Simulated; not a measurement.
# C₃H₆AlB: one molecule under many settings, part 2 of 2

Gaussian basis; the settings change from run to run. Earlier steps stand in the parts before.

## (6) B3LYP5/def2-SVP

This run has a point charge of 0.50 e beside it, high accuracy.

in.yaml

```yaml
crystal:
  periodic: [false, false, false]
  atoms:
    - {symbol: B, position_ang: [1.316075, 1.241322, -0.224601]}
    - {symbol: C, position_ang: [0.074354, 0.381620, 0.047979]}
    - {symbol: C, position_ang: [-0.221907, 0.021296, 1.335462]}
    - {symbol: Al, position_ang: [-1.065016, -1.514347, 0.564003]}
    - {symbol: C, position_ang: [-0.753813, -0.362261, -0.996256]}
    - {symbol: H, position_ang: [1.520447, 2.234520, 0.411001]}
    - {symbol: H, position_ang: [2.121811, 0.882487, -1.036573]}
    - {symbol: H, position_ang: [0.219341, 0.521098, 2.191782]}
    - {symbol: H, position_ang: [-1.347194, -3.033789, 0.929714]}
    - {symbol: H, position_ang: [-0.200927, -0.679419, -1.882945]}
    - {symbol: H, position_ang: [-1.597869, 0.250471, -1.318967]}
basis:
  gaussian: {orbitals: def2-SVP, point_charges: [{charge: 0.50, position_ang: [6.400, 0.756, 0.379]}]}
hamiltonian: {xc: {name: B3LYP5}}
accuracy: high
```

Started as:

```bash
dft run in.yaml --threads 2 --pin off --events-out ev --progress --plain --max-ram 4352MiB
```

Output, shortened:

```text
Functional definition: B3LYP5
  name "B3LYP5"
  cite "Stephens, Devlin, Chabalowski & Frisch, J. Phys. Chem. 98, 11623 (1994) doi:10.1021/j100096a001"
  cite "Becke, Phys. Rev. A 38, 3098 (1988) doi:10.1103/PhysRevA.38.3098"
  cite "Lee, Yang & Parr, Phys. Rev. B 37, 785 (1988) doi:10.1103/PhysRevB.37.785"
  cite "Vosko, Wilk & Nusair, Can. J. Phys. 58, 1200 (1980) doi:10.1139/p80-159"
[...]
2475 factors; integrals over basis functions are off by at most 3.7e-9 eV
[...]
mean field -10471.51819819 eV, -384.8211959336 hartree, gradient 4.5e-8 eV, S^2 0.000000; 0 other end points of the search recorded, 0 dependent functions left out
reference -10471.51824397 eV, -384.8211976160 hartree; 21, 21 occupied and 83, 83 virtual orbitals, 2475 factors
Total energy: -10471.51824397 eV, -384.8211976160 hartree
```

It took 5.5 s on 2 threads of Arm Neoverse V2, shared host; peak memory 0.41 GiB.

## (7) BLYP/6-31G

in.yaml: that of step 6 with these lines changed.

```diff
@@ -15,4 +15,4 @@
 basis:
-  gaussian: {orbitals: def2-SVP, point_charges: [{charge: 0.50, position_ang: [6.400, 0.756, 0.379]}]}
-hamiltonian: {xc: {name: B3LYP5}}
-accuracy: high
+  gaussian: {orbitals: 6-31G}
+hamiltonian: {xc: {name: BLYP}}
+output: {forces: true}
```

Same command.

Output, shortened:

```text
Functional definition: BLYP
  name "BLYP"
  cite "Becke, Phys. Rev. A 38, 3098 (1988) doi:10.1103/PhysRevA.38.3098"
  cite "Lee, Yang & Parr, Phys. Rev. B 37, 785 (1988) doi:10.1103/PhysRevB.37.785"
[...]
837 factors; integrals over basis functions are off by at most 2.1e-4 eV
[...]
mean field -10475.90984544 eV, -384.9825859931 hartree, gradient 4.6e-5 eV, S^2 0.000000; 0 other end points of the search recorded, 0 dependent functions left out
[...]
reference -10475.91021277 eV, -384.9825994923 hartree; 21, 21 occupied and 40, 40 virtual orbitals, 837 factors
Total energy: -10475.91021277 eV, -384.9825994923 hartree
Atom 0 at     1.316075     1.241322    -0.224601 Å, force     0.092903     0.080454    -0.138578 eV/Å
Atom 1 at     0.074354     0.381620     0.047979 Å, force     0.839241     0.991653    -0.777127 eV/Å
Atom 2 at    -0.221907     0.021296     1.335462 Å, force    -0.076708     0.130846     1.180634 eV/Å
Atom 3 at    -1.065016    -1.514347     0.564003 Å, force    -0.755677    -1.132065     0.386373 eV/Å
Atom 4 at    -0.753813    -0.362261    -0.996256 Å, force    -0.099162     0.135259    -0.584611 eV/Å
Atom 5 at     1.520447     2.234520     0.411001 Å, force     0.071439     0.118601     0.062530 eV/Å
Atom 6 at     2.121811     0.882487    -1.036573 Å, force     0.127486     0.010442    -0.095657 eV/Å
Atom 7 at     0.219341     0.521098     2.191782 Å, force    -0.004660     0.032337     0.301317 eV/Å
Atom 8 at    -1.347194    -3.033789     0.929714 Å, force    -0.007107    -0.346246     0.072024 eV/Å
Atom 9 at    -0.200927    -0.679419    -1.882945 Å, force     0.117518    -0.153999    -0.277102 eV/Å
Atom 10 at    -1.597869     0.250471    -1.318967 Å, force    -0.305275     0.132717    -0.129803 eV/Å
Dipole moment:    -0.106234    -0.056693    -0.016105 e Å
```

It took 1.4 s on 2 threads of Arm Neoverse V2, shared host.

Largest force 1.514 eV/Å, dipole 0.58 D.

## (8) MP2/cc-pVTZ

This run has atoms shaken by 0.15 Å, density fitting with cc-pVTZ-jkfit, a grid of angular degree 23, the search for lower states set to full.

in.yaml

```yaml
crystal:
  periodic: [false, false, false]
  atoms:
    - {symbol: B, position_ang: [1.281310, 1.356868, -0.411812]}
    - {symbol: C, position_ang: [-0.124965, 0.327151, 0.245941]}
    - {symbol: C, position_ang: [-0.377200, 0.229503, 1.246437]}
    - {symbol: Al, position_ang: [-1.137173, -1.376546, 0.527604]}
    - {symbol: C, position_ang: [-0.923985, -0.262335, -1.059970]}
    - {symbol: H, position_ang: [1.534919, 2.143286, 0.455626]}
    - {symbol: H, position_ang: [2.044019, 0.861312, -0.776025]}
    - {symbol: H, position_ang: [0.125865, 0.532549, 2.141575]}
    - {symbol: H, position_ang: [-1.486448, -3.065703, 1.144099]}
    - {symbol: H, position_ang: [-0.024425, -0.889986, -1.789970]}
    - {symbol: H, position_ang: [-1.510276, 0.370771, -1.028971]}
basis:
  gaussian: {orbitals: cc-pVTZ, fitting: {mean_field: cc-pVTZ-jkfit}, final_grid: {core_spheres: 8, valence_spheres: 7, degree: 23}}
hamiltonian: {xc: {name: HF}}
correlation: {method: mp2}
scf: {lower_state_search: full}
```

Launched as before.

Output:

```text
Functional definition: HF
  name "HF"
  cite "Fock, Z. Phys. 61, 126 (1930) doi:10.1007/BF01340294"
  parent pbe
  exchange = exact_x
  correlation = 0
617 factors; integrals over basis functions are off by at most 7.5e-1 eV
mean field evaluation 1: about -10423.0592 eV, gradient 5.1e1 eV
mean field evaluation 2: about -10427.3889 eV, gradient 3.0e1 eV
mean field evaluation 4: about -10429.7133 eV, gradient 1.3e0 eV
mean field evaluation 8: about -10429.7214 eV, gradient 1.4e-6 eV
mean field -10429.72144942 eV, -383.2851937472 hartree, gradient 1.4e-6 eV, S^2 0.000000; 0 other end points of the search recorded, 0 dependent functions left out
9 core orbitals not correlated: weight in the atoms' cores, before any rotation towards them, 1.000 or more for the frozen orbitals, at most 0.000 for the correlated occupied ones
reference -10429.72144942 eV, -383.2851937472 hartree; 12, 12 occupied and 217, 217 virtual orbitals, 617 factors
second order -18.12165473 eV of doubles, -0.00000000 eV of singles
Total energy: -10447.84310416 eV, -383.9511522753 hartree
```

It took 2 s on 2 threads of Arm Neoverse V2, shared host; peak memory 0.33 GiB.

## (9) r2SCAN0/6-31++G**

This run has atoms shaken by 0.15 Å, a point charge of 1.00 e beside it.

in.yaml

```yaml
crystal:
  periodic: [false, false, false]
  atoms:
    - {symbol: B, position_ang: [1.037170, 1.251967, -0.388779]}
    - {symbol: C, position_ang: [0.170985, 0.115052, -0.081556]}
    - {symbol: C, position_ang: [-0.214473, -0.153958, 1.334431]}
    - {symbol: Al, position_ang: [-1.256040, -1.625104, 0.778798]}
    - {symbol: C, position_ang: [-0.758116, -0.597466, -0.992092]}
    - {symbol: H, position_ang: [1.385258, 2.599931, 0.608040]}
    - {symbol: H, position_ang: [2.216936, 0.751735, -0.958405]}
    - {symbol: H, position_ang: [0.017142, 0.595732, 2.251615]}
    - {symbol: H, position_ang: [-1.200362, -3.047252, 1.090497]}
    - {symbol: H, position_ang: [-0.593399, -0.722669, -1.913870]}
    - {symbol: H, position_ang: [-1.736460, 0.018160, -1.179748]}
basis:
  gaussian: {orbitals: "6-31++G**", point_charges: [{charge: 1.00, position_ang: [6.712, -0.495, -0.675]}]}
hamiltonian: {xc: {name: r2SCAN0}}
```

Launched as before.

Output, shortened:

```text
Functional definition: r2SCAN0
  name "r2SCAN0"
  cite "Bursch, Neugebauer, Ehlert & Grimme, J. Chem. Phys. 156, 134105 (2022) doi:10.1063/5.0086040"
  cite "Furness, Kaplan, Ning, Perdew & Sun, J. Phys. Chem. Lett. 11, 8208 (2020) doi:10.1021/acs.jpclett.0c02405"
  cite "Furness, Kaplan, Ning, Perdew & Sun, J. Phys. Chem. Lett. 11, 9248 (2020) doi:10.1021/acs.jpclett.0c03077"
  parent r2scan
[...]
1404 factors; their error is unknown
[...]
mean field -10471.74018208 eV, -384.8293536910 hartree, gradient 4.9e-5 eV, S^2 0.000000; 0 other end points of the search recorded, 0 dependent functions left out
reference -10471.74021012 eV, -384.8293547216 hartree; 21, 21 occupied and 114, 114 virtual orbitals, 1404 factors
Total energy: -10471.74021012 eV, -384.8293547216 hartree
```

Wall time 4.2 s (2 threads of Arm Neoverse V2, shared host); peak memory 0.25 GiB.

## (10) PBE/ANO-RCC-VTZP

in.yaml

```yaml
crystal:
  periodic: [false, false, false]
  atoms:
    - {symbol: B, position_ang: [1.316075, 1.241322, -0.224601]}
    - {symbol: C, position_ang: [0.074354, 0.381620, 0.047979]}
    - {symbol: C, position_ang: [-0.221907, 0.021296, 1.335462]}
    - {symbol: Al, position_ang: [-1.065016, -1.514347, 0.564003]}
    - {symbol: C, position_ang: [-0.753813, -0.362261, -0.996256]}
    - {symbol: H, position_ang: [1.520447, 2.234520, 0.411001]}
    - {symbol: H, position_ang: [2.121811, 0.882487, -1.036573]}
    - {symbol: H, position_ang: [0.219341, 0.521098, 2.191782]}
    - {symbol: H, position_ang: [-1.347194, -3.033789, 0.929714]}
    - {symbol: H, position_ang: [-0.200927, -0.679419, -1.882945]}
    - {symbol: H, position_ang: [-1.597869, 0.250471, -1.318967]}
basis:
  gaussian: {orbitals: ANO-RCC-VTZP}
hamiltonian: {xc: {name: PBE}}
```

The command is unchanged.

Output:

```text
Functional definition: PBE
  name "PBE"
  cite "Perdew, Burke & Ernzerhof, Phys. Rev. Lett. 77, 3865 (1996) doi:10.1103/PhysRevLett.77.3865"
  parent pbe
  parameter kappa = 0.804
  parameter beta = 0.06672455060314922
  exchange = pbe_x(kappa = kappa, mu = beta*pi^2/3)
  correlation = pbe_c(beta = beta)
1606 factors; their error is unknown
mean field evaluation 1: about -10470.4280 eV, gradient 7.6e1 eV
mean field evaluation 2: about -10385.9340 eV, gradient 1.7e2 eV
mean field evaluation 4: about -10484.6373 eV, gradient 2.2e1 eV
mean field evaluation 8: about -10485.8329 eV, gradient 3.1e-1 eV
mean field evaluation 16: about -10485.7935 eV, gradient 2.0e-4 eV
mean field -10485.79346260 eV, -385.3458022246 hartree, gradient 7.2e-5 eV, S^2 0.000000; 0 other end points of the search recorded, 0 dependent functions left out
reference -10485.79353168 eV, -385.3458047630 hartree; 21, 21 occupied and 217, 217 virtual orbitals, 1606 factors
Total energy: -10485.79353168 eV, -385.3458047630 hartree
Relativity: scalar
```

It took 6 s on 2 threads of Arm Neoverse V2, shared host; peak memory 0.4 GiB.

## (11) All runs side by side

```csv
level,charge,multiplicity,geometry,functions,energy (eV),time
B97M-V/cc-pVDZ,0,1,scaled,104,-10478.386,8 s
r2SCAN50/STO-3G,0,1,relaxed,35,-10350.489,1.6 s
BHLYP/6-31G*,0,1,relaxed,91,-10477.118,1.9 s
HSE06/def2-mTZVPP,0,1,shaken,128,-10468.206,2.6 s
B3LYP5/def2-SVP,0,1,"relaxed, point charge",104,-10471.518,5.5 s
BLYP/6-31G,0,1,relaxed,61,-10475.910,1.4 s
MP2/cc-pVTZ,0,1,shaken,238,-10447.843,2 s
r2SCAN0/6-31++G**,0,1,"shaken, point charge",135,-10471.740,4.2 s
PBE/ANO-RCC-VTZP,0,1,relaxed,238,-10485.794,6 s
```

## (12) Summary of results

The summary covers parts 1 to 2.

```
                                         quantity                value
                                             runs                    9
                                         quickest    BLYP/6-31G, 1.4 s
                                          slowest  B97M-V/cc-pVDZ, 8 s
spread of total energies, same state and geometry             135.3 eV
                  dipole, same state and geometry       0.58 to 2.44 D
```

In words: B97M-V/cc-pVDZ took 6 times as long as BLYP/6-31G. The jobs differ in tasks and options as well as level. The totals spread over 135 eV; they can't be compared across methods or bases. Some of these runs are scalar-relativistic and others not, which shifts the totals of all-electron atoms past neon by eV; core potentials, where a basis has them, take the core out of the total altogether. At the PBE0-D4/def2-TZVP geometry and in the same state, runs without warnings or point charges leave forces up to 2.61 eV/Å (r2SCAN50/STO-3G), against 16.3 eV/Å where the atoms were moved.
